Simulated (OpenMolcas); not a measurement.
# Ir²⁺ among point charges: CASSCF and CASPT2 levels and susceptibility, part 2 of 2

How does a field of 6 point charges split the states of Ir²⁺, and what χT follows?

OpenMolcas 26.06; ANO-RCC-VTZP, DKH2, active space 7 electrons in 5 orbitals (5d), orbitals: per spin and parity. Surroundings: 6 point charges of -1 e arranged as a tetragonal octahedron (D4h), 2.11 Å from the ion, with the axial distance 1.857 Å.

## (6) CASPT2: IPEA 0.25, imaginary shift 0.1 (closed shells correlated: 5s 5p)

The input, a.inp:

```
>>> COPY JOB001 $Project.JobIph
&CASPT2
Multistate=10 1 2 3 4 5 6 7 8 9 10
NoMult
Frozen=14 16
IPEA=0.25
Imaginary=0.1
MaxIter=60
WThr=0.0 0.3 0.05
PrWF=0.5
NoMix
>>> COPY JOB002 $Project.JobIph
&CASPT2
Multistate=40 1 2 3 4 5 6 7 8 9 10 11 12 13 14 15 16 17 18 19 20 21 22
23 24 25 26 27 28 29 30 31 32 33 34 35 36 37 38 39 40
NoMult
Frozen=14 16
IPEA=0.25
Imaginary=0.1
MaxIter=60
WThr=0.0 0.3 0.05
PrWF=0.5
NoMix
```

What it wrote, cut to the lines that bear on the results:

```text
[...]
      Active orbitals                            5   0
[...]
      E2 (Variational):          -0.3918512619
      Total energy:          -17813.3733958452
[...]
::    CASPT2 Root  1     Total energy: -17813.37339585
::    CASPT2 Root  2     Total energy: -17813.37339588
[...]
::    CASPT2 Root 27     Total energy: -17813.25326730
::    CASPT2 Root 28     Total energy: -17813.24991209
::    CASPT2 Root 29     Total energy: -17813.24369935
::    CASPT2 Root 30     Total energy: -17813.24369934
```

This run took 7.6 s in all on 1 thread of Arm Neoverse V2, shared host.

SS-CASPT2: lowest energy less the reference's lowest, -0.3919 hartree; reference weights 0.916 to 0.931.

Spin-free states, with their symmetry labels:

```csv
state,degeneracy,E (cm-1),free-ion L (%)
4E,2,0,F (97)
4A2,1,928,F (99)
2B1,1,6008,G (50)
4E,2,6433,F (98)
4B2,1,8165,F (100)
2A1,1,10158,G (56)
2B2,1,11540,G (62)
2E,2,11680,G (59)
4A2,1,12228,P (99)
2E,2,13680,G (67)
2E,2,13907,P (51)
2A2,1,14521,G (58)
4B1,1,14905,F (100)
4E,2,16179,P (95)
2A2,1,17555,H (67)
2A1,1,17601,G (97)
2E,2,19230,H (71)
2B1,1,20423,H (50)
2B2,1,21166,H (68)
2E,2,21365,H (64)
2A2,1,21491,H (50)
2B2,1,22145,D (74)
2A1,1,22332,H (63)
2E,2,24138,D (60)
```

With spin-orbit coupling:

```json
{"E (cm-1)": "0", "Degeneracy": "2", "Label": "E1/2", "2S+1": "4", "g": "2.89 2.89 8.31"}
{"E (cm-1)": "960", "Degeneracy": "2", "Label": "E3/2", "2S+1": "4", "g": "0.21 5.02 5.02"}
{"E (cm-1)": "1120", "Degeneracy": "2", "Label": "E1/2", "2S+1": "4", "g": "1.83 1.83 2.54"}
{"E (cm-1)": "3030", "Degeneracy": "2", "Label": "E3/2", "2S+1": "4", "g": "1.09 4.28 4.28"}
{"E (cm-1)": "3290", "Degeneracy": "2", "Label": "E1/2", "2S+1": "4", "g": "1.44 1.44 5.27"}
{"E (cm-1)": "7970", "Degeneracy": "2", "Label": "E3/2", "2S+1": "4", "g": "1.30 1.36 1.36"}
{"E (cm-1)": "9210", "Degeneracy": "2", "Label": "E3/2", "2S+1": "4", "g": "0.19 0.19 1.80"}
{"E (cm-1)": "10110", "Degeneracy": "2", "Label": "E1/2", "2S+1": "4", "g": "2.25 2.25 2.37"}
{"E (cm-1)": "10990", "Degeneracy": "2", "Label": "E3/2", "2S+1": "4", "g": "0.05 0.05 0.38"}
{"E (cm-1)": "12060", "Degeneracy": "2", "Label": "E1/2", "2S+1": "4", "g": "1.22 1.22 3.37"}
{"E (cm-1)": "12370", "Degeneracy": "2", "Label": "E1/2", "2S+1": "4", "g": "0.66 0.66 1.59"}
{"E (cm-1)": "13030", "Degeneracy": "2", "Label": "E3/2", "2S+1": "4", "g": "0.22 0.22 2.50"}
{"E (cm-1)": "13790", "Degeneracy": "2", "Label": "E3/2", "2S+1": "4", "g": "0.69 1.74 1.74"}
{"E (cm-1)": "14600", "Degeneracy": "2", "Label": "E3/2", "2S+1": "2", "g": "1.93 1.93 3.30"}
{"E (cm-1)": "14700", "Degeneracy": "2", "Label": "E1/2", "2S+1": "4", "g": "0.66 0.70 0.70"}
{"E (cm-1)": "16240", "Degeneracy": "2", "Label": "E1/2", "2S+1": "2", "g": "0.36 3.22 3.22"}
{"E (cm-1)": "16390", "Degeneracy": "2", "Label": "E3/2", "2S+1": "2", "g": "1.15 1.15 2.40"}
{"E (cm-1)": "17450", "Degeneracy": "2", "Label": "E3/2", "2S+1": "4", "g": "0.21 0.21 4.08"}
{"E (cm-1)": "17730", "Degeneracy": "2", "Label": "E1/2", "2S+1": "2", "g": "0.59 0.59 3.13"}
{"E (cm-1)": "18610", "Degeneracy": "2", "Label": "E1/2", "2S+1": "4", "g": "1.60 2.56 2.56"}
{"E (cm-1)": "19180", "Degeneracy": "2", "Label": "E3/2", "2S+1": "4", "g": "1.04 1.04 1.51"}
{"E (cm-1)": "19760", "Degeneracy": "2", "Label": "E1/2", "2S+1": "2", "g": "0.00 0.00 1.81"}
{"E (cm-1)": "20830", "Degeneracy": "2", "Label": "E1/2", "2S+1": "2", "g": "0.21 2.35 2.35"}
{"E (cm-1)": "21110", "Degeneracy": "2", "Label": "E1/2", "2S+1": "2", "g": "0.46 0.46 1.96"}
```

Powder χT (cm³ K/mol): 2.68 at 2 K, 2.69 at 5 K, 2.71 at 10 K, 2.74 at 20 K, 2.82 at 50 K, 2.96 at 100 K, 3.11 at 150 K, 3.25 at 200 K, 3.38 at 250 K, 3.51 at 300 K.

## (7) The methods side by side

A. CASSCF
B. SS-CASPT2, IPEA 0.25, imaginary shift 0.1 (closed shells correlated: 5s 5p)

```csv
method,ground state,first state of that spin (cm-1),first gap with spin-orbit (cm-1),χT at 300 K
A,4E,4A2 778.7,1023.0,3.53
B,4E,4A2 928.5,957.8,3.51
```

## (8) Outcome

The summary covers parts 1 to 2.

```
                                            quantity                                                                        value
                                              method  SS-CASPT2, IPEA 0.25, imaginary shift 0.1 (closed shells correlated: 5s 5p)
                              spin-free ground state                                               4E, 2-fold in its orbital part
first state of the same spin within the active space                                                              4A2 at 928 cm⁻¹
                                        lowest level                                            2-fold E1/2, g = 2.89, 2.89, 8.31
                                          next level                                                                   957.8 cm⁻¹
                                         χT at 300 K                                                               3.51 cm³ K/mol
                           effective moment at 300 K                                                                      5.30 μB
```

Cost by method:

```csv
method,time of its own steps,time with the reference
A. CASSCF,11 s,11 s
"B. SS-CASPT2, IPEA 0.25, imaginary shift 0.1, +5s 5p",7.6 s,19 s
```

Times are of one thread on a shared host.

**Reading.** The spin-free ground state (4E) comes to 97 % from free-ion F terms and keeps the highest spin of the shell. χT at 300 K is 3.51, against 1.88 cm³ K/mol for the spin alone, so orbital moment adds to it. An active space of the d shell alone favours high spin; real ions in strong fields can be low spin. The field of point charges can differ much from that of real complexes. With metal d orbitals alone active, the gaps between spin states are rough; where two lie within a few thousand cm-1, their order is open. Point charges carry no covalency, so the field is a model and not that of real ligands.
